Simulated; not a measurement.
**Si3N4: relaxing the atoms**

Aim: for Si3N4, 6 runs in a chain (relaxing the atoms).

A COD entry behind a cell of this session may itself be a prediction, so a difference from it is no test against experiment.

Method: DFT LDA, scalar-relativistic, plane waves, PAW.

### 1 The system as given

The structure is cubic, space group Fd-3m (No. 227). The conventional cell has a = 7.446 Å, b = 7.446 Å, c = 7.446 Å, α = 90.00°, β = 90.00°, γ = 90.00°. Si (site symmetry -3m) is surrounded by 6 N at 1.81 Å. Si (site symmetry -43m) has 4 N at 1.71 Å in its first shell of neighbours. N (site symmetry 3m) is surrounded by 4 Si at 1.71 to 1.81 Å.

As a file:

```xyz
14
Lattice="0.0000 3.7231 3.7231 3.7231 0.0000 3.7231 3.7231 3.7231 0.0000" Properties=species:S:1:pos:R:3 pbc="T T T"
Si    0.9308    0.9308    0.9308
Si    0.9308    2.7923    2.7923
Si    2.7923    2.7923    0.9308
Si    2.7923    0.9308    2.7923
Si    3.7231    3.7231    3.7231
Si    5.5847    5.5847    5.5847
N     6.5705    6.5705    6.5705
N     2.7372    4.7090    4.7090
N     4.5988    4.5988    6.5705
N     4.7090    2.7372    4.7090
N     6.5705    4.5988    4.5988
N     2.7372    2.7372    2.7372
N     4.5988    6.5705    4.5988
N     4.7090    4.7090    2.7372
```

The structure rests on an entry of the Crystallography Open Database; cell or positions may have been set otherwise for this series.

### 2 Relaxing the atoms: Si3N4, no spin

Contents of input.yaml:

```yaml
crystal:
  lattice:
    - [0.0, 3.7231025, 3.7231025]
    - [3.7231025, 0.0, 3.7231025]
    - [3.7231025, 3.7231025, 0.0]
  atoms:
    - { symbol: Si, position: [0.125, 0.125, 0.125] }
    - { symbol: Si, position: [0.625, 0.125, 0.125] }
    - { symbol: Si, position: [0.125, 0.125, 0.625] }
    - { symbol: Si, position: [0.125, 0.625, 0.125] }
    - { symbol: Si, position: [0.5, 0.5, 0.5] }
    - { symbol: Si, position: [0.75, 0.75, 0.75] }
    - { symbol: "N", position: [0.8824, 0.8824, 0.8824] }
    - { symbol: "N", position: [0.8972, 0.3676, 0.3676] }
    - { symbol: "N", position: [0.8824, 0.8824, 0.3528] }
    - { symbol: "N", position: [0.3676, 0.8972, 0.3676] }
    - { symbol: "N", position: [0.3528, 0.8824, 0.8824] }
    - { symbol: "N", position: [0.3676, 0.3676, 0.3676] }
    - { symbol: "N", position: [0.8824, 0.3528, 0.8824] }
    - { symbol: "N", position: [0.3676, 0.3676, 0.8972] }
scf:
  occupations: { method: fixed }
output:
  forces: true
  stress: true
  eigenvalues: true
  write_density: true
  write_potential: true
  elf: true
  volumetric_format: npy
kpoints:
  mp_grid: { grid: [5, 5, 5] }
hamiltonian:
  xc: lda
relax:
  f_tol: 0.003
  max_steps: 60
```

On the command line:

```console
$ dft run input.yaml --threads 8 --pin off --max-ram 32768MiB --backend cpu --events-out ev --progress --plain --runs-dir out
```

What it wrote:

```text
Warning: output.stress: scf.convergence.dr2_threshold = 9e-9 eV (the default of a walk held to its f_tol) is looser than the 1.4e-9 eV advised for a printed stress (1e-10 eV for each atom of the cell: 14). What an SCF threshold leaves in a stress goes as its square root, and in the free energy as the threshold itself, and one threshold admits the most on a small cell: of the crystals measured, under no hybrid functional and no lock of the moments, on runs that ended without the residual-converged pass, on stresses that held no estimate of that error, the worst erred by over 100 MPa in a component at 1e-7 eV an atom and by under 5 at 1e-10. Every solve of this run answers to scf.convergence.dr2_threshold, and the tensor of one is reported: a single SCF on the reported geometry and on this run's grids (its basis.xc_grid and basis.ecutrho_ratio typed), with scf.convergence.dr2_threshold at 1.4e-9 eV or tighter, prints it and tightens no other solve. Else set scf.convergence.dr2_threshold to 1.4e-9 eV or tighter. The threshold is an SCF's pass mark: one that does not reach it within its budget of iterations ends unconverged, or closes short of it on a stop that the run arms, and scf.convergence.dr2_threshold's page says what that costs each kind of run
Warning: RAYON_NUM_THREADS=8 ignored (pool sized by the plan → 8); use --threads N
Engine: dft, x86_64-unknown-linux-gnu
Pseudopotentials: kind: paw
Pseudopotential: Si, paw, valence charge 4, recommended cutoff 420 eV (normal), Si.paw
Pseudopotential: N, paw, valence charge 5, recommended cutoff 420 eV (normal), N.paw
Functional definition: SPW92
  exchange = slater_x
  correlation = pw_c
Crystal: 14 atoms, lattice volume = 103.216 Å³
Basis set: ecut = 420 eV, 1989 PW (Γ)
Bands: 46, of which v1, the nominal top of the filled ones, is band 32 counted from 1 (31 counted from 0)
Symmetry: 48 space group operations
Space group: Fd-3m (ITA 227), of the structure as read, at distance tolerance 4.7e-5 Å
k-points: 10 of 125
Non-local potential: Si, projectors of the file, l = 0: 2, l = 1: 2, l = 2: 2
Non-local potential: N, projectors of the file, l = 0: 2, l = 1: 2, l = 2: 1
PAW form: soft (Blöchl's): semilocal exchange-correlation on the pseudo side does not see the compensation charge
PAW frozen core: Si, regenerated for the run's functional, and the local potential with it (the file was generated under x = pbe(κ = 0.804, μ = 0.2195149727645171), c = pbe(β = 0.06672455060314922))
PAW frozen core: N, regenerated for the run's functional, and the local potential with it (the file was generated under x = pbe(κ = 0.804, μ = 0.2195149727645171), c = pbe(β = 0.06672455060314922))
PAW one-centre angular grid: Si, 110 points (default); XC on 64 Gauss nodes
PAW one-centre angular grid: N, 110 points (default); XC on 64 Gauss nodes
Initial density: superposition of atomic densities (neutral atoms: chi_scale 0, normalization atom), corrected by the library's trained network
Initial wavefunctions: pseudopotential atomic-orbital guess
Functional: x = slater, c = lda
SCF iter   1: F=—  HF=-6658.653844 eV  |F-HF|=—  |Δ(HF+E_count)|=         —  Δρ=1.40e-2  dr2=1.99e-1  ethr=1.77e-3  ⟨swp⟩=4.9  Hψ=1912  notcnv=0  defer=114
preconditioner: auto → Resta (q_TF=auto, 2.519 Å⁻¹)  ε∞=4.2  [insulator: Δε(μ)=3.642 eV  Ē_g=16.304 eV  n_scr=26 (ndim 8)  ℏωp=29.2 eV  f_vac=0.000  ε∞_Penn≈4.2]
SCF iter   2: F=—  HF=-6658.586704 eV  |F-HF|=—  |Δ(HF+E_count)|=   6.71e-2  Δρ=5.08e-3  dr2=1.90e-2  ethr=3.11e-4  ⟨swp⟩=2.2  Hψ=766  notcnv=0  defer=115
SCF iter   3: F=—  HF=-6658.580452 eV  |F-HF|=—  |Δ(HF+E_count)|=   6.25e-3  Δρ=1.87e-3  dr2=1.79e-3  ethr=2.97e-5  ⟨swp⟩=2.3  Hψ=632  notcnv=0  defer=115
SCF iter   4: F=—  HF=-6658.579617 eV  |F-HF|=—  |Δ(HF+E_count)|=   8.36e-4  Δρ=1.47e-4  dr2=1.44e-5  ethr=2.79e-6  ⟨swp⟩=3.0  Hψ=709  notcnv=0  defer=115
SCF iter   5: F=—  HF=-6658.579613 eV  |F-HF|=—  |Δ(HF+E_count)|=   3.45e-6  Δρ=2.86e-5  dr2=4.42e-7  ethr=2.24e-8  ⟨swp⟩=2.9  Hψ=756  notcnv=0  defer=106
SCF iter   6: F=-6658.579613 eV  HF=-6658.579613 eV  |F-HF|=2.08e-10  |Δ(HF+E_count)|=   1.76e-8  Δρ=2.27e-6  dr2=3.22e-9  ethr=3.52e-10  ⟨swp⟩=21.0  Hψ=4390  notcnv=0
SCF 1 converged in 6 iterations: F = -6658.579613 eV  dr2 = 3.22e-9
relax step   1: F+E_penalty+E_count = -6658.57961330 eV  Δ(F+E_penalty+E_count) = +0.000e0 eV  max|allowed force component| = 2.039e-1 eV/Å  Δτ_max = 0.0000 Å  (6 SCF iters, dr2 threshold 2.25e-7 eV, accepted)
Initial density: handed on by an earlier stage of this run
Initial wavefunctions: those handed on with the density
iter 1 solved again at ethr=2.39e-6 eV; its pass at ethr=3.10e-3 eV (dr2=1.53e-3 eV) is discarded
SCF iter   1: F=—  HF=-6658.586177 eV  |F-HF|=—  |Δ(HF+E_count)|=         —  Δρ=9.54e-4  dr2=1.53e-3  ethr=2.39e-6  ⟨swp⟩=2.1  Hψ=1187  notcnv=0  defer=115
preconditioner: auto → Resta (q_TF=auto, 2.519 Å⁻¹)  ε∞=4.3  [insulator: Δε(μ)=3.751 eV  Ē_g=16.198 eV  n_scr=26 (ndim 8)  ℏωp=29.2 eV  f_vac=0.000  ε∞_Penn≈4.3]
SCF iter   2: F=—  HF=-6658.585731 eV  |F-HF|=—  |Δ(HF+E_count)|=   4.46e-4  Δρ=3.83e-4  dr2=2.01e-4  ethr=2.39e-6  ⟨swp⟩=2.2  Hψ=570  notcnv=0  defer=116
SCF iter   3: F=-6658.585665 eV  HF=-6658.585666 eV  |F-HF|=3.17e-7  |Δ(HF+E_count)|=   6.57e-5  Δρ=3.85e-5  dr2=8.76e-7  ethr=4.06e-9  ⟨swp⟩=16.1  Hψ=4229  notcnv=0
SCF 2 converged in 3 iterations: F = -6658.585665 eV  dr2 = 8.76e-7
relax step   2: F+E_penalty+E_count = -6658.58566538 eV  Δ(F+E_penalty+E_count) = -6.052e-3 eV  max|allowed force component| = 9.971e-2 eV/Å  Δτ_max = 0.0029 Å  (3 SCF iters, dr2 threshold 2.60e-6 eV, accepted)
SCF iter   1: F=—  HF=-6658.588029 eV  |F-HF|=—  |Δ(HF+E_count)|=         —  Δρ=9.33e-4  dr2=1.41e-3  ethr=2.20e-5  ⟨swp⟩=3.3  Hψ=842  notcnv=0  defer=115
preconditioner: auto → Resta (q_TF=auto, 2.519 Å⁻¹)  ε∞=4.3  [insulator: Δε(μ)=3.749 eV  Ē_g=16.203 eV  n_scr=26 (ndim 8)  ℏωp=29.2 eV  f_vac=0.000  ε∞_Penn≈4.3]
SCF iter   2: F=—  HF=-6658.587628 eV  |F-HF|=—  |Δ(HF+E_count)|=   4.01e-4  Δρ=3.79e-4  dr2=1.85e-4  ethr=2.20e-6  ⟨swp⟩=2.0  Hψ=756  notcnv=0  defer=115
SCF iter   3: F=—  HF=-6658.587564 eV  |F-HF|=—  |Δ(HF+E_count)|=   6.40e-5  Δρ=4.12e-5  dr2=9.96e-7  ethr=2.89e-7  ⟨swp⟩=2.0  Hψ=604  notcnv=0  defer=110
SCF iter   4: F=-6658.587564 eV  HF=-6658.587564 eV  |F-HF|=1.79e-8  |Δ(HF+E_count)|=   1.82e-7  Δρ=7.70e-6  dr2=4.10e-8  ethr=9.71e-10  ⟨swp⟩=16.2  Hψ=3689  notcnv=0
SCF 3 converged in 4 iterations: F = -6658.587564 eV  dr2 = 4.10e-8
relax step   3: F+E_penalty+E_count = -6658.58756415 eV  Δ(F+E_penalty+E_count) = -1.899e-3 eV  max|allowed force component| = 2.243e-4 eV/Å  Δτ_max = 0.0028 Å  (4 SCF iters, dr2 threshold 6.21e-7 eV, accepted)
iter 1 solved again at ethr=6.40e-11 eV; its pass at ethr=3.10e-3 eV (dr2=4.10e-8 eV) is discarded
SCF iter   1: F=—  HF=-6658.587564 eV  |F-HF|=—  |Δ(HF+E_count)|=         —  Δρ=7.70e-6  dr2=4.10e-8  ethr=6.40e-11  ⟨swp⟩=1.0  Hψ=1160  notcnv=0
preconditioner: auto → Resta (q_TF=auto, 2.519 Å⁻¹)  ε∞=4.3  [insulator: Δε(μ)=3.755 eV  Ē_g=16.205 eV  n_scr=26 (ndim 8)  ℏωp=29.2 eV  f_vac=0.000  ε∞_Penn≈4.3]
SCF iter   2: F=—  HF=-6658.587564 eV  |F-HF|=—  |Δ(HF+E_count)|=   7.73e-9  Δρ=3.55e-6  dr2=9.46e-9  ethr=6.40e-11  ⟨swp⟩=2.0  Hψ=687  notcnv=0
SCF iter   3: F=-6658.587564 eV  HF=-6658.587564 eV  |F-HF|=1.31e-10  |Δ(HF+E_count)|=  7.84e-10  Δρ=1.21e-6  dr2=1.22e-9  ethr=1.41e-11  ⟨swp⟩=6.0  Hψ=2028  notcnv=0
SCF 4 converged in 3 iterations: F = -6658.587564 eV  dr2 = 1.22e-9
relax step   4: F+E_penalty+E_count = -6658.58756416 eV  Δ(F+E_penalty+E_count) = -9.204e-9 eV  max|allowed force component| = 2.434e-4 eV/Å  Δτ_max = 0.0000 Å  (3 SCF iters, accepted)
SCF converged after 3 iterations
Free energy (F): -6658.587564 eV
Harris-Foulkes:  -6658.587564 eV  (|F-HF|=1.31e-10)
Internal energy: -6658.587564 eV  (E = F + TS)
E sigma→0 (E₀):  -6658.587564 eV
Fermi energy:    12.834291 eV
--- Per-component energies (eV) ---
  E_band       = 359.373804
  E_kinetic    = 1416.110708
  E_local      = -1381.799126  (includes V_loc(G=0)·N_el)
  E_nonlocal   = 532.849573
  E_hartree    = 460.504365
  E_xc         = -840.723614
  E_vxc        = -938.428664  (∫ρ·V_xc dr)
  E_paw        = -3872.773719  (= ΣΔE_a)
  E_vpaw       = -190.368207  (= ΣTr[D̂ρ^β])
  E_aug_tail   = 0.000842  (compensation charges beyond the density's cutoff)
  E_ewald      = -2973.902930
  E_core_change = 1.146337  (= ΣΔE_core)
  E_smearing   = -0.000000  (= −TS)
  E_closure    = -0.000000  (closes the sum)
  Σ components = -6658.587564   (vs F -6658.587564, Δ=0.00e0)
--- Forces (eV/Å), atoms counted from 1 ---
  atom   1  Si    -0.00000000     0.00000000     0.00000000
  atom   2  Si    -0.00000000     0.00000000    -0.00000000
  atom   3  Si    -0.00000000     0.00000000    -0.00000000
  atom   4  Si    -0.00000000     0.00000000     0.00000000
  atom   5  Si    -0.00000000     0.00000000     0.00000000
  atom   6  Si     0.00000000     0.00000000     0.00000000
  atom   7  N      0.00024342     0.00024342     0.00024342
  atom   8  N     -0.00024342     0.00024342     0.00024342
  atom   9  N     -0.00024342    -0.00024342     0.00024342
  atom  10  N      0.00024342    -0.00024342     0.00024342
  atom  11  N      0.00024342    -0.00024342    -0.00024342
  atom  12  N     -0.00024342    -0.00024342    -0.00024342
  atom  13  N     -0.00024342     0.00024342    -0.00024342
  atom  14  N      0.00024342     0.00024342    -0.00024342
  max |Σ_I F_I| component: 3.01e-17 eV/Å
--- Stress (GPa, compression-positive) ---
       38.035475       0.000000      -0.000000
        0.000000      38.035475       0.000000
        0.000000       0.000000      38.035475
  P = ⅓ Tr σ = 38.0355 GPa (380.355 kbar)
--- Band table (eV; the first three rows and the last of 10) ---
  k-point 0: bands = ["-7.2016", "-3.3187", "-2.2787", "-2.2787", "-2.2787", "-1.0657", "-1.0657", "-1.0657", "1.4608", "2.6335", "3.0395", "3.0395", "3.0395", "4.6050", "4.6050", "8.2448", "8.2448", "8.2448", "10.1851", "10.1851", "10.1851", "10.7399", "10.7399", "10.7399", "11.8448", "11.8448", "12.5520", "12.5520", "12.5520", "12.8343", "12.8343", "12.8343", "16.5897", "16.5897", "16.5897", "18.2927", "20.0262", "20.0262", "20.6002", "21.4962", "21.5893", "21.5893", "21.5893", "23.3100", "23.3100", "23.3100"]
  k-point 1: bands = ["-6.9625", "-3.7061", "-2.7696", "-2.2426", "-2.2426", "-1.2703", "-1.2703", "-1.2598", "2.0298", "3.1075", "3.3718", "3.3718", "4.0921", "5.0712", "5.0712", "7.5187", "8.1006", "8.1006", "9.6307", "9.6307", "9.9442", "10.3253", "10.5454", "10.5454", "11.4185", "11.4185", "11.7966", "12.2561", "12.2561", "12.3209", "12.7350", "12.7350", "17.1502", "17.2955", "17.2955", "19.0808", "20.8117", "20.8117", "20.9568", "21.8839", "22.1008", "22.1008", "22.2198", "22.7398", "23.5865", "23.5865"]
  k-point 2: bands = ["-6.3139", "-4.8646", "-2.9103", "-2.1084", "-2.1084", "-1.6537", "-1.6537", "-1.6418", "3.0689", "3.9132", "4.2653", "4.2653", "5.4844", "5.4844", "6.0671", "6.7843", "7.9134", "7.9134", "8.3442", "9.1365", "9.1365", "9.5915", "9.8791", "9.8791", "10.5189", "10.5189", "10.6451", "11.8618", "12.2398", "12.2398", "12.4816", "12.4816", "17.9992", "18.5158", "18.5158", "20.2229", "20.7304", "20.7304", "21.0606", "22.1909", "23.0080", "23.3520", "23.3520", "23.6958", "24.3329", "24.3329"]
  k-point 9: bands = ["-5.7437", "-4.8130", "-3.9323", "-3.4229", "-1.8188", "-1.7142", "-1.4139", "-1.0048", "3.9143", "4.3724", "4.9601", "5.1232", "5.8515", "6.2955", "6.5677", "7.0664", "7.1075", "7.2006", "7.6062", "8.6782", "8.8465", "8.9513", "9.3625", "9.7358", "10.1655", "10.6233", "10.7629", "10.8199", "11.1502", "11.8735", "11.9670", "12.1976", "19.3498", "19.7629", "19.9053", "20.4912", "21.7363", "22.0633", "22.2835", "22.8972", "23.2396", "23.2710", "23.6855", "24.1385", "24.1707", "24.6953"]
--- Relaxed structure (4 steps of the walk, 4 accepted, 0 SCFs on fresh bases) ---
  F+E_penalty+E_count = -6658.58756416 eV   max|allowed force component| = 2.434e-4 eV/Å
  atoms:
    - { symbol: Si, position: [0.12499999999999999, 0.12499999999999999, 0.12499999999999999] }
    - { symbol: Si, position: [0.6249999999999999, 0.125, 0.125] }
    - { symbol: Si, position: [0.12499999999999999, 0.12499999999999999, 0.6249999999999999] }
    - { symbol: Si, position: [0.125, 0.6249999999999999, 0.125] }
    - { symbol: Si, position: [0.49999999999999994, 0.49999999999999994, 0.49999999999999994] }
    - { symbol: Si, position: [0.7499999999999999, 0.7499999999999999, 0.7499999999999999] }
    - { symbol: N, position: [0.8819637030442161, 0.8819637030442161, 0.8819637030442161] }
    - { symbol: N, position: [0.8958911091326485, 0.3680362969557837, 0.36803629695578366] }
    - { symbol: N, position: [0.8819637030442161, 0.8819637030442161, 0.3541088908673514] }
    - { symbol: N, position: [0.3680362969557837, 0.8958911091326485, 0.36803629695578366] }
    - { symbol: N, position: [0.3541088908673514, 0.8819637030442161, 0.8819637030442162] }
    - { symbol: N, position: [0.3680362969557837, 0.3680362969557837, 0.3680362969557837] }
    - { symbol: N, position: [0.8819637030442161, 0.3541088908673514, 0.8819637030442162] }
    - { symbol: N, position: [0.3680362969557837, 0.3680362969557837, 0.8958911091326485] }
```

Wall time 1.7 s (8 threads of Intel Xeon Platinum 8488C (Sapphire Rapids), shared host); peak memory 0.59 GiB.

Step by step:

```
step  energy from step 1 (eV/cell)  largest force component (eV/Å)
   1                        0.0000                          0.2039
   2                       -0.0061                          0.0997
   3                       -0.0080                          0.0002
   4                       -0.0080                          0.0002
```

Step 1 is the start.

Density in a lattice plane of the grid's cell (edges 5.27 and 5.27 Å, at 0.354 of the third edge), which holds N.

Ten even steps from ' ' (0.14 e/Å³) to '@' (3.75 e/Å³):
```
..      ..::++%%@@@@##==::..    ..::==##%%%%**--
--..      ..--##@@@@@@**--..      ..--##@@@@@@**
==::        ..==##@@@@##==::        ::==%%@@@@%%
==::          ..--++****==::          ::==**%%##
--::            ..::----::..            ..::====
....              ..........                ..::
                        ..                      
                                                
          ............          ..............  
..      ..::--====--::....      ....::--====--..
::..    ..::++##%%##++--....    ..::--++##%%**==
==::..  ..::==%%@@@@%%++::..      ..--++%%@@@@##
**--..    ..--**%%@@@@##==..        ..--##@@@@@@
**--..      ..--++%%%%##==::          ..--**%%%%
==--..        ..::==++==--..            ..::==++
::....          ....::::::..              ....::
....                  ....                      
          ........                              
        ....::----::....          ....::......  
        ..::==****++--::..      ..::--======::..
```
Columns run along the first of these edges and rows up along the second, over one cell in 24 and 20 even steps from the bottom left corner. Atoms in the plane (fractional): N at (0.90, 0.37), N at (0.37, 0.37), N at (0.88, 0.88), N at (0.37, 0.90).

ELF in the same plane.

Ten even steps from ' ' (0.06) to '@' (0.86):
```
%%++::--**@@@@**----##@@%%++::--**@@@@##++++%%@@
@@##==::==##@@##::  --##@@##--::==%%@@##--  --##
%%%%++::..++%%%%**----**%%%%++....++%%%%++::..++
%%%%**::  ..++##%%%%%%%%@@%%**::  ..++##%%##**##
@@%%**::    ..==##@@@@@@@@%%**::    ..==##%%@@@@
@@##++::      ..--**%%@@@@%%++::        --**%%@@
**++--..    ......--==******==::..........::--++
::::::::--====++====--::::::::::--========--::::
::....--**##%%%%%%%%##==::  ..--##%%%%%%%%##**==
**--::==##@@@@@@%%@@@@%%**::..==%%@@@@@@%%@@@@%%
%%++::--**@@@@##++##@@@@@@**::--##@@@@%%****%%@@
@@##==::==##%%**::..++%%@@%%==::++%%@@%%==..::##
##%%++::::++%%##--..::##@@%%++::::++%%%%**--..==
##%%**--..::++%%##****##%%%%**::  ::++##%%##****
@@%%**--....::++##%%@@@@@@%%**::    ..==##%%@@@@
@@##++--..  ..::--**##%%@@##++::      ..--++%%@@
**++--::....::....::--++**++--..        ....--++
::::::::--==++++==--::::::::::::::========--::::
::..::--**##%%%%%%##**==::....--**##%%%%%%##**==
**::::==##@@@@%%##%%@@%%**--::==##@@@@@@%%@@@@%%
```
Columns run along the first of these edges and rows up along the second, over one cell in 24 and 20 even steps from the bottom left corner. Atoms in the plane (fractional): N at (0.90, 0.37), N at (0.37, 0.37), N at (0.88, 0.88), N at (0.37, 0.90).

Both are smooth fields of the valence electrons: close to the nuclei they are not physical.

Maxima of ELF outside the ion cores: 0.90 on the N–Si line, 0.7 Å from N.

(Part 1 of 2 ends here.)
